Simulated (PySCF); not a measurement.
# SnCl₄: fields and orbitals, part 3 of 4

For SnCl₄, the scripts below localise its valence orbitals, measure its response to a uniform field, compute its lowest excited states, analyse its density (charges, bond critical points, surface potential) and see where an electron leaves and enters.

PySCF 2.14.0; Gaussian basis, gas phase.

### Step 7. Density, bond paths and surface potential (r2SCAN/def2-tzvp)

File input.py:

```python
import numpy as np
from pyscf import gto, scf, dft
from pyscf.scf import atom_ks, atom_hf
from scipy.linalg import block_diag

def solve(mol, dm0=None, hcore=None):
    mf = (dft.UKS if mol.spin else dft.RKS)(mol, xc='r2scan')
    mf.grids.level = 3
    mf = mf.density_fit(auxbasis='def2-universal-jkfit')
    mf.conv_tol, mf.max_cycle = 1e-8, 80
    if hcore is not None:
        mf.get_hcore = lambda *args: hcore
    mf.kernel(dm0)
    if not mf.converged:
        mf = mf.newton().run(mf.mo_coeff, mf.mo_occ, max_cycle=30)
    assert mf.converged, 'SCF not converged'
    return mf

mol = gto.M(atom='''
Cl     1.84825    -1.33734     0.40273
Sn     0.00005    -0.00006    -0.00007
Cl    -1.84829    -1.33738    -0.40259
Cl     0.40272     1.33743    -1.84778
Cl    -0.40280     1.33748     1.84784
''', basis='def2-tzvp', ecp={'Sn': 'def2-tzvp'}, charge=0, spin=0, verbose=4)
mf = solve(mol)
mf.analyze()
# spherically averaged free atoms, for the promolecule
atom_ks.AtomSphAverageRKS.init_guess_by_vsap = lambda self, mol=None: self.init_guess_by_minao(mol)  # core potentials
atm = atom_ks.get_atm_nrks(mol, xc='r2scan')
pro = block_diag(*[(atm[a[0]][2] * atm[a[0]][3]) @ atm[a[0]][2].T for a in mol._atom])
np.savez('result.npz', e=mf.e_tot, c=mf.mo_coeff, occ=mf.mo_occ, eps=mf.mo_energy, pro=pro, dip=mf.dip_moment(verbose=0), s2=mf.spin_square()[0])
```

Run with:

```
$ OMP_NUM_THREADS=1 python input.py
```

What it wrote:

```text
[ENV] PYSCF_TMPDIR <dir>
[ENV] PYSCF_MAX_MEMORY 1650
[INPUT] verbose = 4
[INPUT] num. atoms = 5
[INPUT] num. electrons = 90
[INPUT] charge = 0
[INPUT] spin (= nelec alpha-beta = 2S) = 0
[INPUT] symmetry False subgroup None
[INPUT] Mole.unit = angstrom
[INPUT] Symbol           X                Y                Z      unit          X                Y                Z       unit  Magmom
[INPUT]  1 Cl     1.848250000000  -1.337340000000   0.402730000000 AA    3.492686309727  -2.527206335426   0.761049402146 Bohr   0.0
[INPUT]  2 Sn     0.000050000000  -0.000060000000  -0.000070000000 AA    0.000094486306  -0.000113383567  -0.000132280829 Bohr   0.0
[INPUT]  3 Cl    -1.848290000000  -1.337380000000  -0.402590000000 AA   -3.492761898772  -2.527281924471  -0.760784840489 Bohr   0.0
[INPUT]  4 Cl     0.402720000000   1.337430000000  -1.847780000000 AA    0.761030504885   2.527376410777  -3.491798138449 Bohr   0.0
[INPUT]  5 Cl    -0.402800000000   1.337480000000   1.847840000000 AA   -0.761181682975   2.527470897083   3.491911522016 Bohr   0.0

nuclear repulsion = 584.31634690219
number of shells = 68
number of NR pGTOs = 343
number of NR cGTOs = 198
basis = def2-tzvp
ecp = {'Sn': 'def2-tzvp'}

******** <class 'pyscf.df.df_jk.DFRKS'> ********
method = DFRKS
initial guess = minao
damping factor = 0
level_shift factor = 0
DIIS = <class 'pyscf.scf.diis.CDIIS'>
diis_start_cycle = 1
diis_space = 8
diis_damp = 0
SCF conv_tol = 1e-08
SCF conv_tol_grad = None
SCF max_cycles = 80
direct_scf = False
XC library pyscf.dft.libxc version 7.0.0
    S. Lehtola, C. Steigemann, M. J.T. Oliveira, and M. A.L. Marques.,  SoftwareX 7, 1–5 (2018)
XC functionals = r2scan
    J. W. Furness, A. D. Kaplan, J. Ning, J. P. Perdew, and J. Sun.,  J. Phys. Chem. Lett. 11, 8208-8215 (2020)
    J. W. Furness, A. D. Kaplan, J. Ning, J. P. Perdew, and J. Sun.,  J. Phys. Chem. Lett. 11, 9248-9248 (2020)
    J. W. Furness, A. D. Kaplan, J. Ning, J. P. Perdew, and J. Sun.,  J. Phys. Chem. Lett. 11, 8208-8215 (2020)
    J. W. Furness, A. D. Kaplan, J. Ning, J. P. Perdew, and J. Sun.,  J. Phys. Chem. Lett. 11, 9248-9248 (2020)
radial grids:
    Treutler-Ahlrichs [JCP 102, 346 (1995); DOI:10.1063/1.469408] (M4) radial grids

becke partition: Becke, JCP 88, 2547 (1988); DOI:10.1063/1.454033
pruning grids: <function nwchem_prune at 0xf7c5adaf36a0>
grids dens level: 3
symmetrized grids: False
atomic radii adjust function: <function treutler_atomic_radii_adjust at 0xf7c5adb305e0>
small_rho_cutoff = 0
Set gradient conv threshold to 0.0001
Initial guess from minao.
tot grids = 97480
init E= -2018.78943762957
  HOMO = -0.618695520465532  LUMO = -0.546640430061717  gap/eV = 1.96072
cycle= 1 E= -2053.09295903875  delta_E= -34.3  |g|= 3.33  |ddm|= 31.4
  HOMO = 0.11637886353846  LUMO = 0.14329984787926  gap/eV = 0.73256
cycle= 2 E= -2041.84406033845  delta_E= 11.2  |g|= 9.66  |ddm|= 9.84
  HOMO = -0.302038399429065  LUMO = -0.0488906339327286  gap/eV = 6.88850
cycle= 3 E= -2054.70381735801  delta_E= -12.9  |g|= 1.53  |ddm|= 5.61
  HOMO = -0.307545033049885  LUMO = -0.151706290724519  gap/eV = 4.24059
cycle= 4 E= -2055.23346547788  delta_E= -0.53  |g|= 0.536  |ddm|= 2.06
  HOMO = -0.317541584918488  LUMO = -0.149796665518025  gap/eV = 4.56457
cycle= 5 E= -2055.3028292935  delta_E= -0.0694  |g|= 0.0957  |ddm|= 0.567
  HOMO = -0.321018542452581  LUMO = -0.157637608993099  gap/eV = 4.44582
cycle= 6 E= -2055.30540660481  delta_E= -0.00258  |g|= 0.00612  |ddm|= 0.117
  HOMO = -0.319914360593255  LUMO = -0.155984268636118  gap/eV = 4.46077
cycle= 7 E= -2055.30541420655  delta_E= -7.6e-06  |g|= 0.00247  |ddm|= 0.0122
  HOMO = -0.320111548932828  LUMO = -0.156199686088627  gap/eV = 4.46027
cycle= 8 E= -2055.30541564166  delta_E= -1.44e-06  |g|= 0.000577  |ddm|= 0.00204
  HOMO = -0.320089009314143  LUMO = -0.156202387456105  gap/eV = 4.45958
cycle= 9 E= -2055.30541571897  delta_E= -7.73e-08  |g|= 9.44e-05  |ddm|= 0.000796
  HOMO = -0.320087782916651  LUMO = -0.15620490182819  gap/eV = 4.45948
cycle= 10 E= -2055.3054157208  delta_E= -1.83e-09  |g|= 4.95e-05  |ddm|= 0.000153
  HOMO = -0.320095336209153  LUMO = -0.156206070314482  gap/eV = 4.45965
Extra cycle  E= -2055.30541571954  delta_E= 1.26e-09  |g|= 8.21e-05  |ddm|= 0.000152
converged SCF energy = -2055.30541571954
**** SCF Summaries ****
Total Energy =                       -2055.305415719540179
Nuclear Repulsion Energy =             584.316346902190048
One-electron Energy =                -4083.475113787691043
Two-electron Energy =                 1443.853351165960703
Two-electron Coulomb Energy =         1575.040778815057365
DFT Exchange-Correlation Energy =     -131.187427649096662
HOMO-LUMO gap [eV] =                     4.459654078794306
**** MO energy ****
MO #1   energy= -101.214425686427  occ= 2
MO #2   energy= -101.214424824499  occ= 2
MO #3   energy= -101.214400384979  occ= 2
MO #4   energy= -101.214398189724  occ= 2
MO #5   energy= -9.39114548020634  occ= 2
MO #6   energy= -9.3911415376963   occ= 2
MO #7   energy= -9.39113134873269  occ= 2
MO #8   energy= -9.39112132760508  occ= 2
MO #9   energy= -7.13357176798785  occ= 2
MO #10  energy= -7.13356830794743  occ= 2
MO #11  energy= -7.13355574696389  occ= 2
MO #12  energy= -7.13354677528302  occ= 2
MO #13  energy= -7.126892397889    occ= 2
MO #14  energy= -7.1268885551423   occ= 2
MO #15  energy= -7.12688462803356  occ= 2
MO #16  energy= -7.1268809241431   occ= 2
MO #17  energy= -7.12687771729013  occ= 2
MO #18  energy= -7.12686998712775  occ= 2
MO #19  energy= -7.12686822682929  occ= 2
MO #20  energy= -7.12686042759421  occ= 2
MO #21  energy= -5.13994505199328  occ= 2
MO #22  energy= -3.479397579623    occ= 2
MO #23  energy= -3.47939663055537  occ= 2
MO #24  energy= -3.4793953852829   occ= 2
MO #25  energy= -1.07119694277411  occ= 2
MO #26  energy= -1.07119101708239  occ= 2
MO #27  energy= -1.07118643923907  occ= 2
MO #28  energy= -1.06506088420566  occ= 2
MO #29  energy= -1.0650598760377   occ= 2
MO #30  energy= -0.822871367854286 occ= 2
MO #31  energy= -0.793539886241002 occ= 2
MO #32  energy= -0.793529722335232 occ= 2
MO #33  energy= -0.793516983274183 occ= 2
MO #34  energy= -0.513164540875451 occ= 2
MO #35  energy= -0.3972148271202   occ= 2
MO #36  energy= -0.397209122635293 occ= 2
MO #37  energy= -0.397196384499866 occ= 2
MO #38  energy= -0.334842372804144 occ= 2
MO #39  energy= -0.334838813042641 occ= 2
MO #40  energy= -0.331569893309654 occ= 2
MO #41  energy= -0.331563735133133 occ= 2
MO #42  energy= -0.331559221777334 occ= 2
MO #43  energy= -0.320106774457901 occ= 2
MO #44  energy= -0.320099670972317 occ= 2
MO #45  energy= -0.320095336209153 occ= 2
MO #46  energy= -0.156206070314482 occ= 0
MO #47  energy= -0.0312169973349863 occ= 0
MO #48  energy= -0.0311842654877166 occ= 0
MO #49  energy= -0.0311776527507115 occ= 0
MO #50  energy= 0.0903781211393181 occ= 0
MO #51  energy= 0.0903855086356643 occ= 0
MO #52  energy= 0.0903906814958934 occ= 0
MO #53  energy= 0.101003917706005  occ= 0
MO #54  energy= 0.144045270351229  occ= 0
MO #55  energy= 0.144050931591259  occ= 0
MO #56  energy= 0.183209976142048  occ= 0
MO #57  energy= 0.183219006709592  occ= 0
MO #58  energy= 0.183227741409589  occ= 0
MO #59  energy= 0.287539888691111  occ= 0
MO #60  energy= 0.287549613427404  occ= 0
MO #61  energy= 0.28755828836353   occ= 0
MO #62  energy= 0.290887037947099  occ= 0
...
pop of  3 Cl 1s           1.99999
pop of  3 Cl 2s           1.99969
pop of  3 Cl 3s           1.97872
pop of  3 Cl 4s           0.01111
pop of  3 Cl 5s           0.00021
pop of  3 Cl 2px          1.99994
pop of  3 Cl 2py          1.99993
pop of  3 Cl 2pz          1.99993
pop of  3 Cl 3px          1.96645
pop of  3 Cl 3py          1.86963
pop of  3 Cl 3pz          1.77113
pop of  3 Cl 4px          0.00154
pop of  3 Cl 4py          0.00350
pop of  3 Cl 4pz          0.00449
pop of  3 Cl 5px          0.00026
pop of  3 Cl 5py          0.00177
pop of  3 Cl 5pz          0.00343
pop of  3 Cl 6px          0.00018
pop of  3 Cl 6py          0.00040
pop of  3 Cl 6pz          0.00044
pop of  3 Cl 3dxy         0.00302
pop of  3 Cl 3dyz         0.02070
pop of  3 Cl 3dz^2        0.01141
pop of  3 Cl 3dxz         0.00577
pop of  3 Cl 3dx2-y2      0.00404
pop of  3 Cl 4dxy         0.00109
pop of  3 Cl 4dyz         0.00911
pop of  3 Cl 4dz^2        0.00461
pop of  3 Cl 4dxz         0.00228
pop of  3 Cl 4dx2-y2      0.00171
pop of  3 Cl 4f-3         0.00031
pop of  3 Cl 4f-2         0.00165
pop of  3 Cl 4f-1         0.00480
pop of  3 Cl 4f+0         0.00132
pop of  3 Cl 4f+1         0.00099
pop of  3 Cl 4f+2         0.00239
pop of  3 Cl 4f+3         0.00033
pop of  4 Cl 1s           1.99999
pop of  4 Cl 2s           1.99969
pop of  4 Cl 3s           1.97873
pop of  4 Cl 4s           0.01111
pop of  4 Cl 5s           0.00021
pop of  4 Cl 2px          1.99994
pop of  4 Cl 2py          1.99993
pop of  4 Cl 2pz          1.99993
pop of  4 Cl 3px          1.96645
pop of  4 Cl 3py          1.86966
pop of  4 Cl 3pz          1.77115
pop of  4 Cl 4px          0.00154
pop of  4 Cl 4py          0.00350
pop of  4 Cl 4pz          0.00449
pop of  4 Cl 5px          0.00026
pop of  4 Cl 5py          0.00177
pop of  4 Cl 5pz          0.00342
pop of  4 Cl 6px          0.00018
pop of  4 Cl 6py          0.00040
pop of  4 Cl 6pz          0.00044
pop of  4 Cl 3dxy         0.00302
pop of  4 Cl 3dyz         0.02069
pop of  4 Cl 3dz^2        0.01140
pop of  4 Cl 3dxz         0.00577
pop of  4 Cl 3dx2-y2      0.00404
pop of  4 Cl 4dxy         0.00108
pop of  4 Cl 4dyz         0.00911
pop of  4 Cl 4dz^2        0.00461
pop of  4 Cl 4dxz         0.00228
pop of  4 Cl 4dx2-y2      0.00171
pop of  4 Cl 4f-3         0.00031
pop of  4 Cl 4f-2         0.00165
pop of  4 Cl 4f-1         0.00480
pop of  4 Cl 4f+0         0.00132
pop of  4 Cl 4f+1         0.00099
pop of  4 Cl 4f+2         0.00239
pop of  4 Cl 4f+3         0.00033
 ** Mulliken atomic charges  **
charge of    0Cl =     -0.66241
charge of    1Sn =      2.70137
charge of    2Cl =     -0.66241
charge of    3Cl =     -0.68828
charge of    4Cl =     -0.68826
Dipole moment(X, Y, Z, Debye):  0.00105,  0.00086, -0.00157
Spherically averaged atomic KS for {'Cl', 'Sn'}

******** <class 'pyscf.scf.atom_ks.AtomSphAverageRKS'> ********
method = AtomSphAverageRKS
initial guess = vsap
damping factor = 0
level_shift factor = 0
diis_start_cycle = 1
diis_space = 12
SCF conv_tol = 1e-09
SCF conv_tol_grad = None
SCF max_cycles = 50
direct_scf = True
direct_scf_tol = 1e-13
XC library pyscf.dft.libxc version 7.0.0
    S. Lehtola, C. Steigemann, M. J.T. Oliveira, and M. A.L. Marques.,  SoftwareX 7, 1–5 (2018)
XC functionals = r2scan
    J. W. Furness, A. D. Kaplan, J. Ning, J. P. Perdew, and J. Sun.,  J. Phys. Chem. Lett. 11, 8208-8215 (2020)
    J. W. Furness, A. D. Kaplan, J. Ning, J. P. Perdew, and J. Sun.,  J. Phys. Chem. Lett. 11, 9248-9248 (2020)
    J. W. Furness, A. D. Kaplan, J. Ning, J. P. Perdew, and J. Sun.,  J. Phys. Chem. Lett. 11, 8208-8215 (2020)
    J. W. Furness, A. D. Kaplan, J. Ning, J. P. Perdew, and J. Sun.,  J. Phys. Chem. Lett. 11, 9248-9248 (2020)
radial grids:
    Treutler-Ahlrichs [JCP 102, 346 (1995); DOI:10.1063/1.469408] (M4) radial grids

becke partition: Becke, JCP 88, 2547 (1988); DOI:10.1063/1.454033
pruning grids: <function nwchem_prune at 0xf7c5adaf36a0>
grids dens level: 3
symmetrized grids: False
atomic radii adjust function: <function treutler_atomic_radii_adjust at 0xf7c5adb305e0>
User specified grid scheme (100, 434)
small_rho_cutoff = 0
Set gradient conv threshold to 3.16228e-05
tot grids = 23744
init E= 124.245181382904
cycle= 1 E= 124.223402187656  delta_E= -0.0218  |g|=    0  |ddm|= 0.177
cycle= 2 E= 124.223254089181  delta_E= -0.000148  |g|=    0  |ddm|= 0.0419
cycle= 3 E= 124.223233833782  delta_E= -2.03e-05  |g|=    0  |ddm|= 0.0228
cycle= 4 E= 124.223221512674  delta_E= -1.23e-05  |g|=    0  |ddm|= 0.0118
cycle= 5 E= 124.22322067349  delta_E= -8.39e-07  |g|=    0  |ddm|= 0.00505
cycle= 6 E= 124.2232197995  delta_E= -8.74e-07  |g|=    0  |ddm|= 0.00253
cycle= 7 E= 124.223219783165  delta_E= -1.63e-08  |g|=    0  |ddm|= 0.000706
cycle= 8 E= 124.22321976577  delta_E= -1.74e-08  |g|=    0  |ddm|= 0.000258
cycle= 9 E= 124.223219765634  delta_E= -1.36e-10  |g|=    0  |ddm|= 6.44e-05
Extra cycle  E= 124.223219765564  delta_E= -7.01e-11  |g|=    0  |ddm|= 4.64e-05
Atomic HF for atom  Cl  converged. SCF energy = 124.223219765564

******** <class 'pyscf.scf.atom_ks.AtomSphAverageRKS'> ********
method = AtomSphAverageRKS
initial guess = vsap
damping factor = 0
level_shift factor = 0
diis_start_cycle = 1
diis_space = 12
SCF conv_tol = 1e-09
SCF conv_tol_grad = None
SCF max_cycles = 50
direct_scf = True
direct_scf_tol = 1e-13
XC library pyscf.dft.libxc version 7.0.0
    S. Lehtola, C. Steigemann, M. J.T. Oliveira, and M. A.L. Marques.,  SoftwareX 7, 1–5 (2018)
XC functionals = r2scan
    J. W. Furness, A. D. Kaplan, J. Ning, J. P. Perdew, and J. Sun.,  J. Phys. Chem. Lett. 11, 8208-8215 (2020)
    J. W. Furness, A. D. Kaplan, J. Ning, J. P. Perdew, and J. Sun.,  J. Phys. Chem. Lett. 11, 9248-9248 (2020)
    J. W. Furness, A. D. Kaplan, J. Ning, J. P. Perdew, and J. Sun.,  J. Phys. Chem. Lett. 11, 8208-8215 (2020)
    J. W. Furness, A. D. Kaplan, J. Ning, J. P. Perdew, and J. Sun.,  J. Phys. Chem. Lett. 11, 9248-9248 (2020)
radial grids:
    Treutler-Ahlrichs [JCP 102, 346 (1995); DOI:10.1063/1.469408] (M4) radial grids

becke partition: Becke, JCP 88, 2547 (1988); DOI:10.1063/1.454033
pruning grids: <function nwchem_prune at 0xf7c5adaf36a0>
grids dens level: 3
symmetrized grids: False
atomic radii adjust function: <function treutler_atomic_radii_adjust at 0xf7c5adb305e0>
User specified grid scheme (100, 434)
small_rho_cutoff = 0
Set gradient conv threshold to 3.16228e-05
tot grids = 22968
init E= 406.722313941868
cycle= 1 E= 370.902896500212  delta_E= -35.8  |g|=    0  |ddm|= 29.9
cycle= 2 E= 371.188885410478  delta_E= 0.286  |g|=    0  |ddm|= 7.12
cycle= 3 E= 370.02637481245  delta_E= -1.16  |g|=    0  |ddm|= 2.78
cycle= 4 E= 370.025603405986  delta_E= -0.000771  |g|=    0  |ddm|= 0.201
cycle= 5 E= 370.025497377063  delta_E= -0.000106  |g|=    0  |ddm|= 0.13
cycle= 6 E= 370.02520995425  delta_E= -0.000287  |g|=    0  |ddm|= 0.0669
cycle= 7 E= 370.025209590464  delta_E= -3.64e-07  |g|=    0  |ddm|= 0.0139
cycle= 8 E= 370.025206879751  delta_E= -2.71e-06  |g|=    0  |ddm|= 0.00634
cycle= 9 E= 370.025206878839  delta_E= -9.11e-10  |g|=    0  |ddm|= 0.00048
Extra cycle  E= 370.025206878451  delta_E= -3.89e-10  |g|=    0  |ddm|= 0.000442
Atomic HF for atom  Sn  converged. SCF energy = 370.025206878451
```

It took 95 s on 1 thread of Arm Neoverse N1, shared host; peak memory 0.73 GiB.

### Step 8. Post-processing

Deformation density: the molecule less spherical free atoms.

Sn2–Cl4, Sn2–Cl5, Cl1–Sn2 and Sn2–Cl3: +0.07 e/Å³ at the bond critical point (bond length 2.32 Å, Mayer order 1.0). In all, 1.2 electrons are displaced relative to the promolecule. A small or negative value marks a very polar bond or one between electron-rich atoms, whose free-atom densities already overlap strongly.

Topology of the density (QTAIM).

5 nuclei, 4 bond, 0 ring and 0 cage critical points: 5 − 4 + 0 − 0 = 1, as the Poincaré–Hopf relation requires.

```
        bond  length (Å)  ρ (a.u.)  ∇²ρ (a.u.)     ε  H (a.u.)
Sn2–Cl4 (×4)       2.316     0.092       +0.18  0.00    −0.032
```

Polar or intermediate (positive Laplacian, negative energy density H): ρ = 0.092, ∇²ρ = +0.18, H = −0.032 a.u.

On the 0.001 a.u. surface of the density.

The lowest local ionisation energy is 9.8 eV, 2.1 Å from Cl1, and at symmetry-equivalent points. For comparison, the highest occupied orbital lies at −8.7 eV.

About 157 Å³; the dipole moment is 0.0 D.

[end of part 3 of 4]
